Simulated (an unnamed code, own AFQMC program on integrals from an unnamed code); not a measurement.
**TiF₄ (singlet): AFQMC on the coupled-cluster ladder, def2-SVP**

How near does AFQMC come to the top of the ladder for TiF₄ (singlet)?

Computed with the unnamed code, Gaussian basis, and an in-house AFQMC program on its integrals; all values are calculated. Level: def2-SVP, frozen cores.

To be run: CCSD(T) on RHF; PBE (unrestricted); CCSD(T) on RHF; r2SCAN (unrestricted); PBE0 (unrestricted); CCSD(T) on RHF; B3LYP (unrestricted); wB97M-V (unrestricted); B2PLYP (unrestricted); Phaseless AFQMC, CISD trial on RHF; Phaseless AFQMC, single-determinant trial on RHF; UHF.

## 1. The system

The geometry is a PBE0/def2-TZVP stationary point (not a proven minimum).

5 atoms, charge 0, spin multiplicity 1.

Atoms are counted from 1 here; the program's logs count them from 0.

Bond lengths: Ti1–F2 1.740 Å, Ti1–F3 1.740 Å, Ti1–F4 1.740 Å, Ti1–F5 1.740 Å. Angles: F2–Ti1–F3 109.5°, F2–Ti1–F4 109.5°, F2–Ti1–F5 109.5°, F3–Ti1–F4 109.5°, F3–Ti1–F5 109.5°, F4–Ti1–F5 109.5°.

## 2. CCSD(T) on RHF

in.yaml reads:

```yaml
crystal:
  periodic: [false, false, false]
  atoms:
    - {symbol: Ti, position_ang: [0.000000, 0.000000, 0.000000]}
    - {symbol: F, position_ang: [1.003202, 1.005717, 1.004361]}
    - {symbol: F, position_ang: [-1.006582, -1.002207, 1.004487]}
    - {symbol: F, position_ang: [-1.002269, 1.003134, -1.007869]}
    - {symbol: F, position_ang: [1.005649, -1.006644, -1.000979]}
basis:
  gaussian: {orbitals: def2-SVP}
magnetization: {spin_polarized: false}
correlation: {method: ccsd_t, electrons: outside_noble_gas, hamiltonian_folder: ham}
```

The run is started by

```bash
$ dft run in.yaml --threads 1 --pin off --events-out ev --progress --plain --max-ram 16896MiB --backend cuda --devices 0, --max-vram 18GiB
```

Standard output:

```text
Functional definition: HF
  name "HF"
  cite "Fock, Z. Phys. 61, 126 (1930) doi:10.1007/BF01340294"
  parent pbe
  exchange = exact_x
  correlation = 0
854 factors; integrals over basis functions are off by at most 8.9e-4 eV
mean field evaluation 1: about -33896.1426 eV, gradient 6.6e1 eV
mean field evaluation 2: about -33896.2236 eV, gradient 6.7e1 eV
mean field evaluation 4: about -33904.7833 eV, gradient 3.0e0 eV
mean field evaluation 8: about -33904.8387 eV, gradient 3.0e-1 eV
mean field evaluation 16: about -33896.1420 eV, gradient 6.6e1 eV
mean field -33904.83935403 eV, -1245.9798647350 hartree, gradient 1.8e-6 eV, S^2 0.000000; 0 other end points of the search recorded, 0 dependent functions left out
13 core orbitals not correlated: weight in the atoms' cores, before any rotation towards them, 0.978 or more for the frozen orbitals, at most 0.019 for the correlated occupied ones
reference -33904.83935403 eV, -1245.9798647350 hartree; 16, 16 occupied and 58, 58 virtual orbitals, 854 factors
second order -24.57391180 eV of doubles, -0.00000000 eV of singles
cycle   1  -22.84124939 eV  change     1.7e0 eV  update   2.5e-1
cycle   2  -23.95093763 eV  change    -1.1e0 eV  update   1.5e-1
cycle   3  -24.07354898 eV  change   -1.2e-1 eV  update   4.3e-2
cycle   4  -24.07378306 eV  change   -2.3e-4 eV  update   9.1e-3
cycle   5  -24.06245728 eV  change    1.1e-2 eV  update   2.5e-3
cycle   6  -24.06181544 eV  change    6.4e-4 eV  update   1.2e-3
cycle   7  -24.06294797 eV  change   -1.1e-3 eV  update   5.8e-4
cycle   8  -24.06287457 eV  change    7.3e-5 eV  update   1.4e-4
cycle   9  -24.06282072 eV  change    5.4e-5 eV  update   4.6e-5
cycle  10  -24.06286493 eV  change   -4.4e-5 eV  update   1.5e-5
cycle  11  -24.06285281 eV  change    1.2e-5 eV  update   5.4e-6
perturbative correction -0.82452472 eV, -0.0303007245 hartree
Total energy: -33929.72673155 eV, -1246.8944589897 hartree
```

It took 1.5 s on 1 × NVIDIA H100 80GB HBM3 with 1 thread of AMD EPYC 7R13 (Zen 3), shared host; peak host memory 0.8 GiB.

From the report: correlation -24.8874 eV; T1 0.025; largest double amplitude 0.03.

This run also writes the integrals to the folder ham.

## 3. PBE (unrestricted)

Edit in.yaml of step 2 so:

```diff
@@ -10,3 +10,4 @@
   gaussian: {orbitals: def2-SVP}
-magnetization: {spin_polarized: false}
-correlation: {method: ccsd_t, electrons: outside_noble_gas, hamiltonian_folder: ham}
+magnetization: {spin_polarized: true, initial_magnetization: 0}
+hamiltonian: {xc: {name: PBE}}
+output: {orbitals: {seedname: orbitals}}
```

The run is started by

```bash
$ dft run in.yaml --threads 1 --pin off --events-out ev --progress --plain --max-ram 5632MiB --backend cpu
```

Standard output:

```text
Functional definition: PBE
  name "PBE"
  cite "Perdew, Burke & Ernzerhof, Phys. Rev. Lett. 77, 3865 (1996) doi:10.1103/PhysRevLett.77.3865"
  parent pbe
  parameter kappa = 0.804
  parameter beta = 0.06672455060314922
  exchange = pbe_x(kappa = kappa, mu = beta*pi^2/3)
  correlation = pbe_c(beta = beta)
972 factors; their error is unknown
mean field evaluation 1: about -33956.2458 eV, gradient 4.9e1 eV
mean field evaluation 2: about -33690.2566 eV, gradient 3.0e2 eV
mean field evaluation 4: about -33963.0356 eV, gradient 1.2e1 eV
mean field evaluation 8: about -33963.6204 eV, gradient 1.5e-1 eV
mean field evaluation 16: about -33963.5772 eV, gradient 8.3e-6 eV
mean field -33963.57722105 eV, -1248.1384415342 hartree, gradient 8.3e-6 eV, S^2 0.000000; 0 other end points of the search recorded, 0 dependent functions left out
reference -33963.57731867 eV, -1248.1384451216 hartree; 29, 29 occupied and 58, 58 virtual orbitals, 972 factors
Total energy: -33963.57731867 eV, -1248.1384451216 hartree
```

It took 3 s on 1 thread of AMD EPYC 7R13 (Zen 3), shared host; peak memory 0.74 GiB.

From the report: ⟨S²⟩ of the determinant 0.000 (pure singlet: 0.00).

## 4. CCSD(T) on RHF

Edit in.yaml of step 3 so:

```diff
@@ -9,5 +9,4 @@
 basis:
-  gaussian: {orbitals: def2-SVP}
-magnetization: {spin_polarized: true, initial_magnetization: 0}
-hamiltonian: {xc: {name: PBE}}
-output: {orbitals: {seedname: orbitals}}
+  gaussian: {orbitals: def2-TZVPP}
+magnetization: {spin_polarized: false}
+correlation: {method: ccsd_t, electrons: outside_noble_gas}
```

The run is started by

```bash
$ dft run in.yaml --threads 1 --pin off --events-out ev --progress --plain --max-ram 16896MiB --backend cuda --devices 0, --max-vram 18GiB
```

Standard output, shortened:

```text
Functional definition: HF
  name "HF"
  cite "Fock, Z. Phys. 61, 126 (1930) doi:10.1007/BF01340294"
  parent pbe
[...]
1290 factors; integrals over basis functions are off by at most 4.7e-4 eV
[...]
mean field -33922.38959800 eV, -1246.6248243051 hartree, gradient 5.4e-6 eV, S^2 0.000000; 0 other end points of the search recorded, 0 dependent functions left out
13 core orbitals not correlated: weight in the atoms' cores, before any rotation towards them, 0.972 or more for the frozen orbitals, at most 0.025 for the correlated occupied ones
reference -33922.38959800 eV, -1246.6248243051 hartree; 16, 16 occupied and 159, 159 virtual orbitals, 1290 factors
second order -31.86467134 eV of doubles, -0.00000000 eV of singles
cycle   1  -29.95283995 eV  change     1.9e0 eV  update   2.2e-1
[...]
cycle  11  -31.18347586 eV  change    2.9e-5 eV  update   5.4e-6
perturbative correction -1.30334443 eV, -0.0478970244 hartree
Total energy: -33954.87641829 eV, -1247.8186929304 hartree
```

It took 2.2 s on 1 × NVIDIA H100 80GB HBM3 with 1 thread of AMD EPYC 7R13 (Zen 3), shared host; peak host memory 0.81 GiB.

From the report: correlation -32.4868 eV; T1 0.022; largest double amplitude 0.02.

## 5. r2SCAN (unrestricted)

Edit in.yaml of step 4 so:

```diff
@@ -9,4 +9,4 @@
 basis:
-  gaussian: {orbitals: def2-TZVPP}
-magnetization: {spin_polarized: false}
-correlation: {method: ccsd_t, electrons: outside_noble_gas}
+  gaussian: {orbitals: def2-SVP}
+magnetization: {spin_polarized: true, initial_magnetization: 0}
+hamiltonian: {xc: {name: r2SCAN}}
```

The run is started by

```bash
$ dft run in.yaml --threads 1 --pin off --events-out ev --progress --plain --max-ram 5632MiB --backend cpu
```

Standard output:

```text
Functional definition: r2SCAN
  name "r2SCAN"
  cite "Furness, Kaplan, Ning, Perdew & Sun, J. Phys. Chem. Lett. 11, 8208 (2020) doi:10.1021/acs.jpclett.0c02405"
  cite "Furness, Kaplan, Ning, Perdew & Sun, J. Phys. Chem. Lett. 11, 9248 (2020) doi:10.1021/acs.jpclett.0c03077"
  parent r2scan
  parameter k0 = 0.174
  parameter k1 = 0.065
  parameter a1 = 4.9479
  exchange = r2scan_x(k0 = k0, k1 = k1, a1 = a1)
  correlation = r2scan_c
972 factors; their error is unknown
mean field evaluation 1: about -33966.3373 eV, gradient 5.0e1 eV
mean field evaluation 2: about -33691.3845 eV, gradient 3.0e2 eV
mean field evaluation 4: about -33974.0056 eV, gradient 1.1e1 eV
mean field evaluation 8: about -33974.4684 eV, gradient 2.1e-1 eV
mean field evaluation 16: about -33974.4252 eV, gradient 4.1e-5 eV
mean field -33974.42523134 eV, -1248.5370985591 hartree, gradient 3.2e-5 eV, S^2 0.000000; 0 other end points of the search recorded, 0 dependent functions left out
reference -33974.42533121 eV, -1248.5371022294 hartree; 29, 29 occupied and 58, 58 virtual orbitals, 972 factors
Total energy: -33974.42533121 eV, -1248.5371022294 hartree
```

It took 7.5 s on 1 thread of AMD EPYC 7R13 (Zen 3), shared host; peak memory 0.74 GiB.

From the report: ⟨S²⟩ of the determinant 0.000 (pure singlet: 0.00).

## 6. PBE0 (unrestricted)

Edit in.yaml of step 5 so:

```diff
@@ -11,2 +11,3 @@
 magnetization: {spin_polarized: true, initial_magnetization: 0}
-hamiltonian: {xc: {name: r2SCAN}}
+hamiltonian: {xc: {name: PBE0}}
+output: {orbitals: {seedname: orbitals}}
```

Launched as before.

Standard output:

```text
Functional definition: PBE0
  name "PBE0"
  cite "Adamo & Barone, J. Chem. Phys. 110, 6158 (1999) doi:10.1063/1.478522"
  cite "Perdew, Burke & Ernzerhof, Phys. Rev. Lett. 77, 3865 (1996) doi:10.1103/PhysRevLett.77.3865"
  parent pbe
  parameter a = 0.25
  parameter kappa = 0.804
  parameter beta = 0.06672455060314922
  exchange = (1 - a)*pbe_x(kappa = kappa, mu = beta*pi^2/3) + a*exact_x
  correlation = pbe_c(beta = beta)
854 factors; integrals over basis functions are off by at most 8.9e-4 eV
mean field evaluation 1: about -33953.9004 eV, gradient 5.1e1 eV
mean field evaluation 2: about -33759.7235 eV, gradient 2.7e2 eV
mean field evaluation 4: about -33962.8287 eV, gradient 7.9e0 eV
mean field evaluation 8: about -33963.1558 eV, gradient 2.1e-1 eV
mean field evaluation 16: about -33963.1559 eV, gradient 3.8e-5 eV
mean field -33963.15594803 eV, -1248.1229600361 hartree, gradient 3.6e-5 eV, S^2 0.000000; 0 other end points of the search recorded, 0 dependent functions left out
reference -33963.15602730 eV, -1248.1229629493 hartree; 29, 29 occupied and 58, 58 virtual orbitals, 854 factors
Total energy: -33963.15602730 eV, -1248.1229629493 hartree
```

It took 4.1 s on 1 thread of AMD EPYC 7R13 (Zen 3), shared host; peak memory 0.74 GiB.

From the report: ⟨S²⟩ of the determinant 0.000 (pure singlet: 0.00).

## 7. CCSD(T) on RHF

Edit in.yaml of step 6 so:

```diff
@@ -9,5 +9,4 @@
 basis:
-  gaussian: {orbitals: def2-SVP}
-magnetization: {spin_polarized: true, initial_magnetization: 0}
-hamiltonian: {xc: {name: PBE0}}
-output: {orbitals: {seedname: orbitals}}
+  gaussian: {orbitals: "def2-QZVPP.json"}
+magnetization: {spin_polarized: false}
+correlation: {method: ccsd_t, electrons: outside_noble_gas}
```

The run is started by

```bash
$ dft run in.yaml --threads 1 --pin off --events-out ev --progress --plain --max-ram 16896MiB --backend cuda --devices 0, --max-vram 18GiB
```

Standard output, shortened:

```text
Functional definition: HF
  name "HF"
  cite "Fock, Z. Phys. 61, 126 (1930) doi:10.1007/BF01340294"
  parent pbe
[...]
2089 factors; integrals over basis functions are off by at most 3.9e-4 eV
[...]
mean field -33923.31211994 eV, -1246.6587263610 hartree, gradient 8.7e-7 eV, S^2 0.000000; 0 other end points of the search recorded, 0 dependent functions left out
13 core orbitals not correlated: weight in the atoms' cores, before any rotation towards them, 0.972 or more for the frozen orbitals, at most 0.025 for the correlated occupied ones
reference -33923.31211994 eV, -1246.6587263610 hartree; 16, 16 occupied and 292, 292 virtual orbitals, 2089 factors
second order -34.63363616 eV of doubles, -0.00000000 eV of singles
cycle   1  -32.48394137 eV  change     2.1e0 eV  update   2.2e-1
[...]
cycle  11  -33.71707201 eV  change    3.1e-5 eV  update   5.4e-6
perturbative correction -1.47755601 eV, -0.0542991818 hartree
Total energy: -33958.50674796 eV, -1247.9521050850 hartree
```

Wall time 13 s (1 × NVIDIA H100 80GB HBM3 with 1 thread of AMD EPYC 7R13 (Zen 3), shared host); peak host memory 1.5 GiB.

From the report: correlation -35.1946 eV; T1 0.021; largest double amplitude 0.02.

(Continued in part 2 of 2.)
